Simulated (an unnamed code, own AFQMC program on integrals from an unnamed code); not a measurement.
# Ge2H4 (singlet): AFQMC on the coupled-cluster ladder at distance Ge1–Ge2 = 4.057 Å, 6-31G, part 2 of 2

unnamed code, Gaussian basis, and an in-house AFQMC program on its integrals; all values are calculated; 6-31G, frozen cores.

## 12. CCSD(T) on UHF

File in.yaml:

```yaml
crystal:
  periodic: [false, false, false]
  atoms:
    - {symbol: Ge, position_ang: [0.000000, 0.033066, 1.989766]}
    - {symbol: Ge, position_ang: [0.000000, -0.053034, -2.066320]}
    - {symbol: H, position_ang: [0.000000, 1.403309, 2.693838]}
    - {symbol: H, position_ang: [1.233110, -0.750671, 2.493738]}
    - {symbol: H, position_ang: [-1.233110, -0.750671, 2.493738]}
    - {symbol: H, position_ang: [0.000000, 1.537077, -2.164229]}
basis:
  gaussian: {orbitals: 6-31G}
magnetization: {spin_polarized: true, initial_magnetization: 0}
correlation: {method: ccsd_t, electrons: outside_noble_gas, hamiltonian_folder: ham}
```

The run is started by

```sh
dft run in.yaml --threads 1 --pin off --events-out ev --progress --plain --max-ram 1382MiB
```

The log of the run (excerpt; [...] marks lines left out):

```text
Functional definition: HF
  name "HF"
  cite "Fock, Z. Phys. 61, 126 (1930) doi:10.1007/BF01340294"
  parent pbe
[...]
628 factors; integrals over basis functions are off by at most 5.6e-4 eV
[...]
mean field -112988.86354257 eV, -4152.2641485869 hartree, gradient 2.5e-6 eV, S^2 0.881856; 21 other end points of the search recorded, 0 dependent functions left out
determinant -112988.86354257 eV, -4152.2641485869 hartree, with singles and doubles -112992.11691384 eV, -4152.3837077760 hartree
determinant -112988.77283311 eV, -4152.2608150758 hartree, with singles and doubles -112991.92657002 eV, -4152.3767127697 hartree
determinant -112986.58113032 eV, -4152.1802714840 hartree, with singles and doubles -112989.83356100 eV, -4152.2997961068 hartree
determinant -112986.51619960 eV, -4152.1778853239 hartree, with singles and doubles -112989.94321841 eV, -4152.3038259422 hartree
[...]
determinant -112985.54367568 eV, -4152.1421457292 hartree, with singles and doubles -112989.99951564 eV, -4152.3058948273 hartree
determinant -112988.86354257 eV, -4152.2641485869 hartree, with singles and doubles -112992.18741562 eV, -4152.3862986686 hartree
determinant -112988.77283311 eV, -4152.2608150758 hartree, with singles and doubles -112991.94001827 eV, -4152.3772069837 hartree
determinant -112987.85735918 eV, -4152.2271720295 hartree, with singles and doubles -112992.20116665 eV, -4152.3868040095 hartree
28 core orbitals not correlated: weight in the atoms' cores, before any rotation towards them, 0.998 or more for the frozen orbitals, at most 0.001 for the correlated occupied ones
reference -112988.86354257 eV, -4152.2641485869 hartree; 6, 6 occupied and 32, 32 virtual orbitals, 628 factors
second order -2.26274562 eV of doubles, -0.00000000 eV of singles
cycle   1  -3.32387061 eV  change    2.4e-6 eV  update   2.3e-6
perturbative correction -0.08712324 eV, -0.0032017202 hartree
Total energy: -112992.27453642 eV, -4152.3895002990 hartree
```

It took 57 s on 1 thread of Intel Xeon Platinum 8259CL at 2.50GHz (Skylake/Cascade Lake), shared host.

From the report: ⟨S²⟩ of the determinant 0.882 (pure singlet: 0.00); correlation -3.4110 eV; T1 0.051; largest double amplitude 0.31. The determinant is far from a pure spin state, so its energy mixes those of several spin states (harmless only where they are near-degenerate, as at dissociation).

This run also writes the integrals to the folder ham.

## 13. Phaseless AFQMC, CISD trial on UHF

It reads the integrals that the CCSD(T) run on this determinant wrote.

The run is started by

```sh
afqmc ham --method phaseless --trial cisd --walkers 60 --populations 1 --least-time 40 --time-step 0.005 --steps-per-block 50 --equilibration-blocks 40 --max-blocks 300 --target-error 0.00084 --factor-cut 1e-05 --start spin_pure --seed 5799 --release-times 0.24,0.51,0.99,1.62,2.4 --release-step 0.03 --release-every 4 --taylor-order 6
```

The log of the run:

```text
orbitals 38  electrons 6 6  factors 306 of 628
reference energy -4152.26414859 Eh
CCSD correlation -0.12215003 Eh in 17 cycles, weight of the determinant in the CISD state 0.7660
energy of the start -4152.357414 Eh
 block  time / (1/Eh)  mean weight  energy / Eh
     1     0.250  1.0011  -4152.367072
     2     0.500  1.0008  -4152.372426
     3     0.750  0.9990  -4152.378183
     4     1.000  1.0002  -4152.380497
     5     1.250  0.9998  -4152.382657
     6     1.500  1.0011  -4152.388024
     7     1.750  1.0004  -4152.388650
     8     2.000  0.9999  -4152.390006
     9     2.250  1.0005  -4152.390535
    10     2.500  1.0003  -4152.390656
    11     2.750  1.0002  -4152.394177
    16     4.000  1.0013  -4152.395597
    21     5.250  0.9993  -4152.389128
    26     6.500  0.9994  -4152.388402
    31     7.750  0.9987  -4152.391974
    36     9.000  0.9995  -4152.389051
    41    10.250  1.0023  -4152.392982
    46    11.500  0.9994  -4152.387336
    51    12.750  1.0003  -4152.392458
    56    14.000  1.0003  -4152.390976
    61    15.250  0.9987  -4152.394793
    66    16.500  0.9989  -4152.387675
    71    17.750  1.0006  -4152.391104
    76    19.000  1.0014  -4152.391892
    81    20.250  1.0004  -4152.394948
    86    21.500  0.9998  -4152.394494
    91    22.750  0.9987  -4152.398958
    96    24.000  0.9984  -4152.393504
   101    25.250  1.0005  -4152.390721
   106    26.500  0.9994  -4152.393390
   111    27.750  0.9998  -4152.392007
   116    29.000  1.0008  -4152.390673
   121    30.250  0.9994  -4152.392403
   126    31.500  1.0001  -4152.394029
   131    32.750  1.0006  -4152.394370
   136    34.000  1.0004  -4152.390359
   141    35.250  1.0006  -4152.400677
   146    36.500  0.9995  -4152.405399
   151    37.750  0.9992  -4152.400969
   156    39.000  0.9993  -4152.387127
   161    40.250  1.0004  -4152.396823
   166    41.500  0.9997  -4152.396011
   171    42.750  1.0007  -4152.387798
   176    44.000  1.0000  -4152.392498
   181    45.250  1.0008  -4152.401189
   186    46.500  1.0004  -4152.393720
   191    47.750  1.0002  -4152.388104
   196    49.000  1.0000  -4152.385824
blocks merged  error / Eh  count
     1  0.000361  160
     2  0.000469  80
     4  0.000611  40
     8  0.000782  20
    16  0.000838  10
released: time / (1/Eh)  energy / Eh  error  mean overlap
  0.24  -4152.393054  0.000642  0.9921
  0.51  -4152.393128  0.000611  0.9833
  0.99  -4152.392959  0.000643  0.9791
  1.62  -4152.392378  0.000538  0.9855
  2.40  -4152.393093  0.000819  0.9718
energy -4152.393465 +/- 0.000782 Eh
```

Energy -112992.3824 ± 0.0213 eV. The run doesn't count as converged. Caveats: constraint bias not in the error; error not settled.

## 14. Phaseless AFQMC, single-determinant trial on UHF

It reads the integrals that the CCSD(T) run on this determinant wrote.

The run is started by

```sh
afqmc ham --method phaseless --trial hf --walkers 120 --populations 1 --least-time 40 --time-step 0.005 --steps-per-block 20 --equilibration-blocks 160 --max-blocks 600 --target-error 0.00252 --factor-cut 1e-05 --start spin_pure --seed 5252 --taylor-order 6
```

The log of the run:

```text
orbitals 38  electrons 6 6  factors 306 of 628
reference energy -4152.26414859 Eh
CCSD correlation -0.12215003 Eh in 17 cycles, weight of the determinant in the CISD state 0.7660
energy of the start -4152.269874 Eh
 block  time / (1/Eh)  mean weight  energy / Eh
     1     0.100  0.9998  -4152.288870
     2     0.200  0.9998  -4152.300884
     3     0.300  1.0013  -4152.314788
     4     0.400  1.0007  -4152.323916
     5     0.500  1.0008  -4152.330695
     6     0.600  1.0004  -4152.336909
     7     0.700  0.9998  -4152.340150
     8     0.800  1.0011  -4152.347764
     9     0.900  0.9995  -4152.354439
    10     1.000  1.0001  -4152.359255
    15     1.500  1.0007  -4152.371561
    29     2.900  1.0004  -4152.385100
    43     4.300  0.9996  -4152.392265
    57     5.700  0.9999  -4152.389445
    71     7.100  0.9998  -4152.394498
    85     8.500  0.9989  -4152.387333
    99     9.900  0.9984  -4152.381847
   113    11.300  1.0008  -4152.391683
   127    12.700  1.0003  -4152.394103
   141    14.100  0.9997  -4152.384048
   155    15.500  0.9997  -4152.394481
   169    16.900  1.0005  -4152.386546
   183    18.300  0.9994  -4152.394904
   197    19.700  0.9998  -4152.395329
   211    21.100  0.9996  -4152.407741
   225    22.500  0.9988  -4152.401478
   239    23.900  1.0008  -4152.428486
   253    25.300  0.9999  -4152.388528
   267    26.700  1.0002  -4152.414742
   281    28.100  0.9993  -4152.396755
   295    29.500  1.0011  -4152.388984
   309    30.900  1.0004  -4152.387223
   323    32.300  1.0004  -4152.387762
   337    33.700  1.0007  -4152.395432
   351    35.100  1.0007  -4152.396084
   365    36.500  1.0004  -4152.386291
   379    37.900  0.9994  -4152.388814
   393    39.300  1.0006  -4152.391669
   407    40.700  1.0001  -4152.392641
   421    42.100  0.9996  -4152.381115
   435    43.500  0.9991  -4152.381674
   449    44.900  1.0000  -4152.387392
   463    46.300  1.0011  -4152.394763
   477    47.700  0.9987  -4152.388393
   491    49.100  0.9989  -4152.398900
   505    50.500  0.9995  -4152.395627
   519    51.900  1.0002  -4152.387106
   533    53.300  0.9993  -4152.393543
   547    54.700  0.9999  -4152.401955
blocks merged  error / Eh  count
     1  0.000577  400
     2  0.000760  200
     4  0.000974  100
     8  0.001269  50
    16  0.001510  25
    32  0.001771  12
energy -4152.394473 +/- 0.001510 Eh
```

Energy -112992.4098 ± 0.0411 eV. Caveats: constraint bias not in the error.

## 15. All levels side by side

On the RHF determinant, counted from CCSD(T) (a yardstick, not exact):

```csv
level,energy (eV),from CCSD(T) (kJ/mol),statistical error (kJ/mol)
HF,-112987.8574,+432.2,
MP2,-112990.8679,+141.7,
CCSD,-112992.1995,+13.2,
CCSD(T),-112992.3367,0.0,
"Phaseless AFQMC, CISD trial, step 0.005, 60 walkers",-112992.3365,0.0,1.9
```

On the UHF determinant, counted from CCSD(T) (a yardstick, not exact):

```csv
level,energy (eV),from CCSD(T) (kJ/mol),statistical error (kJ/mol)
HF,-112988.8635,+329.1,
MP2,-112991.1263,+110.8,
CCSD,-112992.1874,+8.4,
CCSD(T),-112992.2745,0.0,
"Phaseless AFQMC, single-determinant trial, step 0.005, 120 walkers",-112992.4098,-13.1,4.0
```

The functionals' totals stand on their own zeros and serve differences with other points: PBE -113061.232 eV; r2SCAN -113077.455 eV; PBE0 -113064.410 eV; B3LYP -113081.620 eV; wB97M-V -113072.000 eV; B2PLYP -113055.349 eV.

## 16. Summary of results

The summary covers parts 1 to 2.

```
                                                     quantity               value
              Phaseless AFQMC, CISD trial on RHF from CCSD(T)    0.0 ± 1.9 kJ/mol
Phaseless AFQMC, single-determinant trial on UHF from CCSD(T)  -13.1 ± 4.0 kJ/mol
```

**Reading.** On RHF the phaseless walk with the CISD trial lies 0.0 kJ/mol from CCSD(T), within three error bars. Error bars are statistical and leave out the constraint, the time step and what remains of the start.
